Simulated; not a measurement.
# CuCH3 (singlet): RKS PBE0, RPA-PBE over a scan of the distance Cu1–C2, def2-SVP

How well do these functionals follow the top wave-function level for CuCH3 (singlet) over a scan of the distance Cu1–C2?

Computed with an electronic-structure code, Gaussian basis. Level: def2-SVP, all electrons in the functionals, frozen cores in the correlation of double hybrids and RPA.

To be run: RKS PBE0, RPA-PBE, at 1.534 Å; 1.727 Å; 1.901 Å; 2.131 Å; 2.373 Å; 2.585 Å; 3.041 Å; 3.552 Å; 4.088 Å; 5.069 Å; 6.430 Å (not every functional at every point).

17 further runs of the same task are left out: 17 that didn't finish.

### Step 1. What is computed

The geometry derives from a PBE0/def2-TZVP stationary point (not a proven minimum). One bond is set to the value named and the two fragments are kept rigid.

5 atoms, charge 0, spin multiplicity 1.

Atoms are counted from 1 here; the program's logs count them from 0.

Bond lengths: Cu1–C2 1.901 Å, C2–H3 1.091 Å, C2–H4 1.091 Å, C2–H5 1.091 Å. Angles: Cu1–C2–H3 108.7°, Cu1–C2–H4 108.7°, Cu1–C2–H5 108.7°, H3–C2–H4 110.2°, H3–C2–H5 110.2°, H4–C2–H5 110.2°.

No dispersion term is added.

The geometry shown and the zero of energy belong to the point 1.901 Å. The yardstick, RCCSDT(Q), and other wave-function levels (R restricted, U unrestricted, valence and pair active spaces) come from earlier runs.

### Step 2. RKS PBE0, 2.373 Å

The input, in.yaml:

```yaml
crystal:
  periodic: [false, false, false]
  atoms:
    - {symbol: Cu, position_ang: [-0.467483, 0.003607, 0.002870]}
    - {symbol: C, position_ang: [1.905402, -0.014702, -0.011699]}
    - {symbol: H, position_ang: [2.247960, -1.050846, -0.008710]}
    - {symbol: H, position_ang: [2.265403, 0.503724, 0.878572]}
    - {symbol: H, position_ang: [2.254344, 0.494903, -0.911417]}
basis:
  gaussian: {orbitals: def2-SVP}
hamiltonian: {xc: {name: PBE0}}
```

The run is started by

```
> dft run in.yaml --threads 1 --pin off --events-out ev --progress --plain --max-ram 2393MiB
```

Log:

```text
Functional definition: PBE0
  name "PBE0"
  cite "Adamo & Barone, J. Chem. Phys. 110, 6158 (1999) doi:10.1063/1.478522"
  cite "Perdew, Burke & Ernzerhof, Phys. Rev. Lett. 77, 3865 (1996) doi:10.1103/PhysRevLett.77.3865"
  parent pbe
  parameter a = 0.25
  parameter kappa = 0.804
  parameter beta = 0.06672455060314922
  exchange = (1 - a)*pbe_x(kappa = kappa, mu = beta*pi^2/3) + a*exact_x
  correlation = pbe_c(beta = beta)
652 factors; integrals over basis functions are off by at most 1.1e-3 eV
mean field evaluation 1: about -45701.9785 eV, gradient 6.1e1 eV
mean field evaluation 2: about -45682.8955 eV, gradient 1.2e2 eV
mean field evaluation 4: about -45709.5242 eV, gradient 1.0e1 eV
mean field evaluation 8: about -45709.8391 eV, gradient 6.2e-1 eV
mean field evaluation 16: about -45709.8405 eV, gradient 6.1e-5 eV
mean field -45709.84053276 eV, -1679.8056563361 hartree, gradient 6.1e-5 eV, S^2 0.000000; 0 other end points of the search recorded, 0 dependent functions left out
reference -45709.84056394 eV, -1679.8056574819 hartree; 19, 19 occupied and 41, 41 virtual orbitals, 652 factors
Total energy: -45709.84056394 eV, -1679.8056574819 hartree
```

It took 2.1 s on 1 thread of Arm Neoverse V1, shared host.

### Step 3. RKS PBE0, 2.585 Å

The input, in.yaml:

```yaml
crystal:
  periodic: [false, false, false]
  atoms:
    - {symbol: Cu, position_ang: [-0.508042, 0.003920, 0.003119]}
    - {symbol: C, position_ang: [2.076832, -0.016024, -0.012752]}
    - {symbol: H, position_ang: [2.419391, -1.052169, -0.009762]}
    - {symbol: H, position_ang: [2.436833, 0.502401, 0.877520]}
    - {symbol: H, position_ang: [2.425775, 0.493581, -0.912469]}
basis:
  gaussian: {orbitals: def2-SVP}
hamiltonian: {xc: {name: PBE0}}
```

Launched as before.

Log:

```text
Functional definition: PBE0
  name "PBE0"
  cite "Adamo & Barone, J. Chem. Phys. 110, 6158 (1999) doi:10.1063/1.478522"
  cite "Perdew, Burke & Ernzerhof, Phys. Rev. Lett. 77, 3865 (1996) doi:10.1103/PhysRevLett.77.3865"
  parent pbe
  parameter a = 0.25
  parameter kappa = 0.804
  parameter beta = 0.06672455060314922
  exchange = (1 - a)*pbe_x(kappa = kappa, mu = beta*pi^2/3) + a*exact_x
  correlation = pbe_c(beta = beta)
652 factors; integrals over basis functions are off by at most 1.1e-3 eV
mean field evaluation 1: about -45701.0598 eV, gradient 6.1e1 eV
mean field evaluation 2: about -45681.6007 eV, gradient 1.1e2 eV
mean field evaluation 4: about -45709.2449 eV, gradient 2.5e0 eV
mean field evaluation 8: about -45709.3416 eV, gradient 6.8e-1 eV
mean field evaluation 16: about -45709.3435 eV, gradient 5.4e-5 eV
mean field -45709.34346901 eV, -1679.7873895804 hartree, gradient 5.4e-5 eV, S^2 0.000000; 0 other end points of the search recorded, 0 dependent functions left out
reference -45709.34350096 eV, -1679.7873907546 hartree; 19, 19 occupied and 41, 41 virtual orbitals, 652 factors
Total energy: -45709.34350096 eV, -1679.7873907546 hartree
```

Run time: 1.6 s. Hardware: 1 thread of Arm Neoverse V1, shared host.

### Step 4. RKS PBE0, 3.041 Å

The input, in.yaml:

```yaml
crystal:
  periodic: [false, false, false]
  atoms:
    - {symbol: Cu, position_ang: [-0.595282, 0.004593, 0.003655]}
    - {symbol: C, position_ang: [2.445570, -0.018870, -0.015016]}
    - {symbol: H, position_ang: [2.788128, -1.055014, -0.012026]}
    - {symbol: H, position_ang: [2.805571, 0.499556, 0.875256]}
    - {symbol: H, position_ang: [2.794512, 0.490735, -0.914734]}
basis:
  gaussian: {orbitals: def2-SVP}
hamiltonian: {xc: {name: PBE0}}
```

The command is unchanged.

Log:

```text
Functional definition: PBE0
  name "PBE0"
  cite "Adamo & Barone, J. Chem. Phys. 110, 6158 (1999) doi:10.1063/1.478522"
  cite "Perdew, Burke & Ernzerhof, Phys. Rev. Lett. 77, 3865 (1996) doi:10.1103/PhysRevLett.77.3865"
  parent pbe
  parameter a = 0.25
  parameter kappa = 0.804
  parameter beta = 0.06672455060314922
  exchange = (1 - a)*pbe_x(kappa = kappa, mu = beta*pi^2/3) + a*exact_x
  correlation = pbe_c(beta = beta)
655 factors; integrals over basis functions are off by at most 4.3e-4 eV
mean field evaluation 1: about -45698.5659 eV, gradient 6.4e1 eV
mean field evaluation 2: about -45678.0228 eV, gradient 1.0e2 eV
mean field evaluation 4: about -45707.4240 eV, gradient 1.5e1 eV
mean field evaluation 8: about -45708.3880 eV, gradient 7.2e-1 eV
mean field evaluation 16: about -45708.3904 eV, gradient 3.8e-5 eV
mean field -45708.39040984 eV, -1679.7523653018 hartree, gradient 3.8e-5 eV, S^2 0.000000; 0 other end points of the search recorded, 0 dependent functions left out
reference -45708.39044270 eV, -1679.7523665095 hartree; 19, 19 occupied and 41, 41 virtual orbitals, 655 factors
Total energy: -45708.39044270 eV, -1679.7523665095 hartree
```

It took 1.5 s on 1 thread of Arm Neoverse V1, shared host.

### Step 5. RKS PBE0, 3.552 Å

The input, in.yaml:

```yaml
crystal:
  periodic: [false, false, false]
  atoms:
    - {symbol: Cu, position_ang: [-0.693045, 0.005347, 0.004255]}
    - {symbol: C, position_ang: [2.858782, -0.022058, -0.017553]}
    - {symbol: H, position_ang: [3.201340, -1.058202, -0.014564]}
    - {symbol: H, position_ang: [3.218783, 0.496368, 0.872718]}
    - {symbol: H, position_ang: [3.207724, 0.487547, -0.917271]}
basis:
  gaussian: {orbitals: def2-SVP}
hamiltonian: {xc: {name: PBE0}}
```

Same command.

Log:

```text
Functional definition: PBE0
  name "PBE0"
  cite "Adamo & Barone, J. Chem. Phys. 110, 6158 (1999) doi:10.1063/1.478522"
  cite "Perdew, Burke & Ernzerhof, Phys. Rev. Lett. 77, 3865 (1996) doi:10.1103/PhysRevLett.77.3865"
  parent pbe
  parameter a = 0.25
  parameter kappa = 0.804
  parameter beta = 0.06672455060314922
  exchange = (1 - a)*pbe_x(kappa = kappa, mu = beta*pi^2/3) + a*exact_x
  correlation = pbe_c(beta = beta)
655 factors; integrals over basis functions are off by at most 4.3e-4 eV
mean field evaluation 1: about -45695.9243 eV, gradient 6.6e1 eV
mean field evaluation 2: about -45675.2257 eV, gradient 1.0e2 eV
mean field evaluation 4: about -45703.5692 eV, gradient 2.8e1 eV
mean field evaluation 8: about -45707.6008 eV, gradient 6.1e-1 eV
mean field evaluation 16: about -45707.6025 eV, gradient 3.4e-4 eV
mean field -45707.60245760 eV, -1679.7234085909 hartree, gradient 1.7e-6 eV, S^2 0.000000; 0 other end points of the search recorded, 0 dependent functions left out
reference -45707.60249043 eV, -1679.7234097975 hartree; 19, 19 occupied and 41, 41 virtual orbitals, 655 factors
Total energy: -45707.60249043 eV, -1679.7234097975 hartree
```

Wall time 1.5 s (1 thread of Arm Neoverse V1, shared host).

### Step 6. RKS PBE0, 4.088 Å

The input, in.yaml:

```yaml
crystal:
  periodic: [false, false, false]
  atoms:
    - {symbol: Cu, position_ang: [-0.795591, 0.006139, 0.004885]}
    - {symbol: C, position_ang: [3.292210, -0.025402, -0.020214]}
    - {symbol: H, position_ang: [3.634768, -1.061546, -0.017225]}
    - {symbol: H, position_ang: [3.652211, 0.493024, 0.870057]}
    - {symbol: H, position_ang: [3.641152, 0.484203, -0.919932]}
basis:
  gaussian: {orbitals: def2-SVP}
hamiltonian: {xc: {name: PBE0}}
```

Launched as before.

Log:

```text
Functional definition: PBE0
  name "PBE0"
  cite "Adamo & Barone, J. Chem. Phys. 110, 6158 (1999) doi:10.1063/1.478522"
  cite "Perdew, Burke & Ernzerhof, Phys. Rev. Lett. 77, 3865 (1996) doi:10.1103/PhysRevLett.77.3865"
  parent pbe
  parameter a = 0.25
  parameter kappa = 0.804
  parameter beta = 0.06672455060314922
  exchange = (1 - a)*pbe_x(kappa = kappa, mu = beta*pi^2/3) + a*exact_x
  correlation = pbe_c(beta = beta)
656 factors; integrals over basis functions are off by at most 4.3e-4 eV
mean field evaluation 1: about -45694.2274 eV, gradient 6.7e1 eV
mean field evaluation 2: about -45673.6416 eV, gradient 1.0e2 eV
mean field evaluation 4: about -45700.4931 eV, gradient 3.2e1 eV
mean field evaluation 8: about -45707.0456 eV, gradient 6.2e-1 eV
mean field evaluation 16: about -45707.0474 eV, gradient 3.0e-5 eV
mean field -45707.04737561 eV, -1679.7030097041 hartree, gradient 3.0e-5 eV, S^2 0.000000; 0 other end points of the search recorded, 0 dependent functions left out
reference -45707.04740886 eV, -1679.7030109260 hartree; 19, 19 occupied and 41, 41 virtual orbitals, 656 factors
Total energy: -45707.04740886 eV, -1679.7030109260 hartree
```

Run time: 1.5 s. Hardware: 1 thread of Arm Neoverse V1, shared host.

### Step 7. RKS PBE0, 5.069 Å

The input, in.yaml:

```yaml
crystal:
  periodic: [false, false, false]
  atoms:
    - {symbol: Cu, position_ang: [-4.265303, 0.032910, 0.026189]}
    - {symbol: C, position_ang: [0.803451, -0.006199, -0.004933]}
    - {symbol: H, position_ang: [1.146009, -1.042343, -0.001944]}
    - {symbol: H, position_ang: [1.163452, 0.512227, 0.885338]}
    - {symbol: H, position_ang: [1.152393, 0.503406, -0.904651]}
basis:
  gaussian: {orbitals: def2-SVP}
hamiltonian: {xc: {name: PBE0}}
```

Same command.

Log:

```text
Functional definition: PBE0
  name "PBE0"
  cite "Adamo & Barone, J. Chem. Phys. 110, 6158 (1999) doi:10.1063/1.478522"
  cite "Perdew, Burke & Ernzerhof, Phys. Rev. Lett. 77, 3865 (1996) doi:10.1103/PhysRevLett.77.3865"
  parent pbe
  parameter a = 0.25
  parameter kappa = 0.804
  parameter beta = 0.06672455060314922
  exchange = (1 - a)*pbe_x(kappa = kappa, mu = beta*pi^2/3) + a*exact_x
  correlation = pbe_c(beta = beta)
655 factors; integrals over basis functions are off by at most 4.3e-4 eV
mean field evaluation 1: about -45692.9187 eV, gradient 6.7e1 eV
mean field evaluation 2: about -45672.3450 eV, gradient 1.0e2 eV
mean field evaluation 4: about -45706.3400 eV, gradient 3.4e0 eV
mean field evaluation 8: about -45706.3972 eV, gradient 2.4e-1 eV
mean field evaluation 16: about -45706.4872 eV, gradient 8.1e-4 eV
mean field -45706.48722558 eV, -1679.6824245704 hartree, gradient 4.1e-5 eV, S^2 0.000000; 0 other end points of the search recorded, 0 dependent functions left out
reference -45706.48725915 eV, -1679.6824258038 hartree; 19, 19 occupied and 41, 41 virtual orbitals, 655 factors
Total energy: -45706.48725915 eV, -1679.6824258038 hartree
```

Wall time 1.5 s (1 thread of Arm Neoverse V1, shared host).

### Step 8. RKS PBE0, 6.430 Å

The input, in.yaml:

```yaml
crystal:
  periodic: [false, false, false]
  atoms:
    - {symbol: Cu, position_ang: [-5.354050, 0.041310, 0.032874]}
    - {symbol: C, position_ang: [1.075637, -0.008299, -0.006604]}
    - {symbol: H, position_ang: [1.418195, -1.044443, -0.003615]}
    - {symbol: H, position_ang: [1.435638, 0.510127, 0.883667]}
    - {symbol: H, position_ang: [1.424579, 0.501306, -0.906322]}
basis:
  gaussian: {orbitals: def2-SVP}
hamiltonian: {xc: {name: PBE0}}
```

Same command.

Log:

```text
Functional definition: PBE0
  name "PBE0"
  cite "Adamo & Barone, J. Chem. Phys. 110, 6158 (1999) doi:10.1063/1.478522"
  cite "Perdew, Burke & Ernzerhof, Phys. Rev. Lett. 77, 3865 (1996) doi:10.1103/PhysRevLett.77.3865"
  parent pbe
  parameter a = 0.25
  parameter kappa = 0.804
  parameter beta = 0.06672455060314922
  exchange = (1 - a)*pbe_x(kappa = kappa, mu = beta*pi^2/3) + a*exact_x
  correlation = pbe_c(beta = beta)
655 factors; integrals over basis functions are off by at most 4.3e-4 eV
mean field evaluation 1: about -45692.1528 eV, gradient 6.7e1 eV
mean field evaluation 2: about -45443.4238 eV, gradient 8.5e1 eV
mean field evaluation 4: about -43968.3201 eV, gradient 2.8e2 eV
mean field evaluation 8: about -45706.0941 eV, gradient 5.0e-2 eV
mean field -45706.18436848 eV, -1679.6712947770 hartree, gradient 3.2e-5 eV, S^2 0.000000; 0 other end points of the search recorded, 0 dependent functions left out
reference -45706.18440454 eV, -1679.6712961025 hartree; 19, 19 occupied and 41, 41 virtual orbitals, 655 factors
Total energy: -45706.18440454 eV, -1679.6712961025 hartree
```

Wall time 1.4 s (1 thread of Arm Neoverse V1, shared host).

### Step 9. RPA-PBE, 1.534 Å

The input, in.yaml:

```yaml
crystal:
  periodic: [false, false, false]
  atoms:
    - {symbol: Cu, position_ang: [-0.306968, 0.002369, 0.001885]}
    - {symbol: C, position_ang: [1.226958, -0.009467, -0.007534]}
    - {symbol: H, position_ang: [1.569516, -1.045611, -0.004544]}
    - {symbol: H, position_ang: [1.586959, 0.508959, 0.882738]}
    - {symbol: H, position_ang: [1.575900, 0.500138, -0.907251]}
basis:
  gaussian: {orbitals: def2-SVP}
hamiltonian: {xc: {name: PBE}}
correlation: {method: rpa, electrons: outside_noble_gas}
```

Launched as before.

Log, cut to the lines that bear on the results:

```text
Functional definition: PBE
  name "PBE"
  cite "Perdew, Burke & Ernzerhof, Phys. Rev. Lett. 77, 3865 (1996) doi:10.1103/PhysRevLett.77.3865"
  parent pbe
[...]
652 factors; integrals over basis functions are off by at most 1.1e-3 eV
[...]
mean field -45708.87829049 eV, -1679.7702945851 hartree, gradient 8.8e-6 eV, S^2 0.000000; 2 other end points of the search recorded, 0 dependent functions left out
10 core orbitals not correlated: weight in the atoms' cores, before any rotation towards them, 1.000 or more for the frozen orbitals, at most 0.000 for the correlated occupied ones
reference -45664.34487105 eV, -1678.1337216063 hartree; 9, 9 occupied and 41, 41 virtual orbitals, 652 factors
Total energy: -45682.64000531 eV, -1678.8060553895 hartree
```

Run time: 3 s. Hardware: 1 thread of Arm Neoverse V1, shared host.

### Step 10. RPA-PBE, 1.727 Å

The input, in.yaml:

```yaml
crystal:
  periodic: [false, false, false]
  atoms:
    - {symbol: Cu, position_ang: [-0.343892, 0.002653, 0.002112]}
    - {symbol: C, position_ang: [1.383024, -0.010671, -0.008492]}
    - {symbol: H, position_ang: [1.725582, -1.046815, -0.005502]}
    - {symbol: H, position_ang: [1.743025, 0.507755, 0.881780]}
    - {symbol: H, position_ang: [1.731966, 0.498934, -0.908209]}
basis:
  gaussian: {orbitals: def2-SVP}
hamiltonian: {xc: {name: PBE}}
correlation: {method: rpa, electrons: outside_noble_gas}
```

Launched as before.

Log, cut to the lines that bear on the results:

```text
Functional definition: PBE
  name "PBE"
  cite "Perdew, Burke & Ernzerhof, Phys. Rev. Lett. 77, 3865 (1996) doi:10.1103/PhysRevLett.77.3865"
  parent pbe
[...]
652 factors; integrals over basis functions are off by at most 1.2e-3 eV
[...]
mean field -45710.14545212 eV, -1679.8168619160 hartree, gradient 6.3e-6 eV, S^2 0.000000; 2 other end points of the search recorded, 0 dependent functions left out
10 core orbitals not correlated: weight in the atoms' cores, before any rotation towards them, 1.000 or more for the frozen orbitals, at most 0.000 for the correlated occupied ones
reference -45666.04370439 eV, -1678.1961525800 hartree; 9, 9 occupied and 41, 41 virtual orbitals, 652 factors
Total energy: -45684.14634632 eV, -1678.8614124008 hartree
```

Wall time 2.8 s (1 thread of Arm Neoverse V1, shared host).

### Step 11. RPA-PBE, 1.901 Å

The input, in.yaml:

```yaml
crystal:
  periodic: [false, false, false]
  atoms:
    - {symbol: Cu, position_ang: [-0.377161, 0.002910, 0.002316]}
    - {symbol: C, position_ang: [1.523640, -0.011756, -0.009355]}
    - {symbol: H, position_ang: [1.866198, -1.047900, -0.006366]}
    - {symbol: H, position_ang: [1.883641, 0.506670, 0.880916]}
    - {symbol: H, position_ang: [1.872582, 0.497849, -0.909073]}
basis:
  gaussian: {orbitals: def2-SVP}
hamiltonian: {xc: {name: PBE}}
correlation: {method: rpa, electrons: outside_noble_gas}
```

Launched as before.

Log, cut to the lines that bear on the results:

```text
Functional definition: PBE
  name "PBE"
  cite "Perdew, Burke & Ernzerhof, Phys. Rev. Lett. 77, 3865 (1996) doi:10.1103/PhysRevLett.77.3865"
  parent pbe
[...]
652 factors; integrals over basis functions are off by at most 1.2e-3 eV
[...]
mean field -45710.35194329 eV, -1679.8244503267 hartree, gradient 5.7e-6 eV, S^2 0.000000; 0 other end points of the search recorded, 0 dependent functions left out
10 core orbitals not correlated: weight in the atoms' cores, before any rotation towards them, 1.000 or more for the frozen orbitals, at most 0.000 for the correlated occupied ones
reference -45666.51910501 eV, -1678.2136232306 hartree; 9, 9 occupied and 41, 41 virtual orbitals, 652 factors
Total energy: -45684.52828189 eV, -1678.8754482739 hartree
```

Wall time 2.1 s (1 thread of Arm Neoverse V1, shared host).

### Step 12. RPA-PBE, 2.131 Å

The input, in.yaml:

```yaml
crystal:
  periodic: [false, false, false]
  atoms:
    - {symbol: Cu, position_ang: [-0.421184, 0.003250, 0.002586]}
    - {symbol: C, position_ang: [1.709712, -0.013192, -0.010498]}
    - {symbol: H, position_ang: [2.052271, -1.049336, -0.007508]}
    - {symbol: H, position_ang: [2.069713, 0.505234, 0.879774]}
    - {symbol: H, position_ang: [2.058655, 0.496413, -0.910215]}
basis:
  gaussian: {orbitals: def2-SVP}
hamiltonian: {xc: {name: PBE}}
correlation: {method: rpa, electrons: outside_noble_gas}
```

The command is unchanged.

Log, cut to the lines that bear on the results:

```text
Functional definition: PBE
  name "PBE"
  cite "Perdew, Burke & Ernzerhof, Phys. Rev. Lett. 77, 3865 (1996) doi:10.1103/PhysRevLett.77.3865"
  parent pbe
[...]
652 factors; integrals over basis functions are off by at most 1.2e-3 eV
[...]
mean field -45710.05878794 eV, -1679.8136770663 hartree, gradient 2.4e-6 eV, S^2 0.000000; 0 other end points of the search recorded, 0 dependent functions left out
10 core orbitals not correlated: weight in the atoms' cores, before any rotation towards them, 1.000 or more for the frozen orbitals, at most 0.000 for the correlated occupied ones
reference -45666.45331989 eV, -1678.2112056723 hartree; 9, 9 occupied and 41, 41 virtual orbitals, 652 factors
Total energy: -45684.40200727 eV, -1678.8708077674 hartree
```

Run time: 2.1 s. Hardware: 1 thread of Arm Neoverse V1, shared host.

From 1.901 Å: +0.126 eV.

### Step 13. RPA-PBE, 2.373 Å

The input, in.yaml:

```yaml
crystal:
  periodic: [false, false, false]
  atoms:
    - {symbol: Cu, position_ang: [-0.467483, 0.003607, 0.002870]}
    - {symbol: C, position_ang: [1.905402, -0.014702, -0.011699]}
    - {symbol: H, position_ang: [2.247960, -1.050846, -0.008710]}
    - {symbol: H, position_ang: [2.265403, 0.503724, 0.878572]}
    - {symbol: H, position_ang: [2.254344, 0.494903, -0.911417]}
basis:
  gaussian: {orbitals: def2-SVP}
magnetization: {spin_polarized: true, initial_magnetization: 0}
hamiltonian: {xc: {name: PBE}}
correlation: {method: rpa, electrons: outside_noble_gas}
```

The command is unchanged.

Log, cut to the lines that bear on the results:

```text
Functional definition: PBE
  name "PBE"
  cite "Perdew, Burke & Ernzerhof, Phys. Rev. Lett. 77, 3865 (1996) doi:10.1103/PhysRevLett.77.3865"
  parent pbe
[...]
652 factors; integrals over basis functions are off by at most 1.1e-3 eV
[...]
mean field -45709.51995335 eV, -1679.7938752604 hartree, gradient 4.7e-6 eV, S^2 0.000000; 9 other end points of the search recorded, 0 dependent functions left out
10 core orbitals not correlated: weight in the atoms' cores, before any rotation towards them, 1.000 or more for the frozen orbitals, at most 0.000 for the correlated occupied ones
reference -45666.04951883 eV, -1678.1963662571 hartree; 9, 9 occupied and 41, 41 virtual orbitals, 652 factors
Total energy: -45683.98953994 eV, -1678.8556498726 hartree
```

Wall time 13 s (1 thread of Arm Neoverse V1, shared host).

From the report: ⟨S²⟩ of the determinant 0.000 (pure singlet: 0.00).

From 1.901 Å: +0.539 eV.

### Step 14. RPA-PBE, 2.585 Å

The input, in.yaml:

```yaml
crystal:
  periodic: [false, false, false]
  atoms:
    - {symbol: Cu, position_ang: [-0.508042, 0.003920, 0.003119]}
    - {symbol: C, position_ang: [2.076832, -0.016024, -0.012752]}
    - {symbol: H, position_ang: [2.419391, -1.052169, -0.009762]}
    - {symbol: H, position_ang: [2.436833, 0.502401, 0.877520]}
    - {symbol: H, position_ang: [2.425775, 0.493581, -0.912469]}
basis:
  gaussian: {orbitals: def2-SVP}
magnetization: {spin_polarized: true, initial_magnetization: 0}
hamiltonian: {xc: {name: PBE}}
correlation: {method: rpa, electrons: outside_noble_gas}
```

Launched as before.

Log, cut to the lines that bear on the results:

```text
Functional definition: PBE
  name "PBE"
  cite "Perdew, Burke & Ernzerhof, Phys. Rev. Lett. 77, 3865 (1996) doi:10.1103/PhysRevLett.77.3865"
  parent pbe
[...]
652 factors; integrals over basis functions are off by at most 1.1e-3 eV
[...]
mean field -45709.02570956 eV, -1679.7757121361 hartree, gradient 4.7e-6 eV, S^2 0.000000; 11 other end points of the search recorded, 0 dependent functions left out
10 core orbitals not correlated: weight in the atoms' cores, before any rotation towards them, 1.000 or more for the frozen orbitals, at most 0.000 for the correlated occupied ones
reference -45665.60987831 eV, -1678.1802097658 hartree; 9, 9 occupied and 41, 41 virtual orbitals, 652 factors
Total energy: -45683.58464439 eV, -1678.8407702354 hartree
```

Wall time 17 s (1 thread of Arm Neoverse V1, shared host).

From the report: ⟨S²⟩ of the determinant 0.000 (pure singlet: 0.00).

From 1.901 Å: +0.944 eV.

(Part 1 of 2 ends here.)
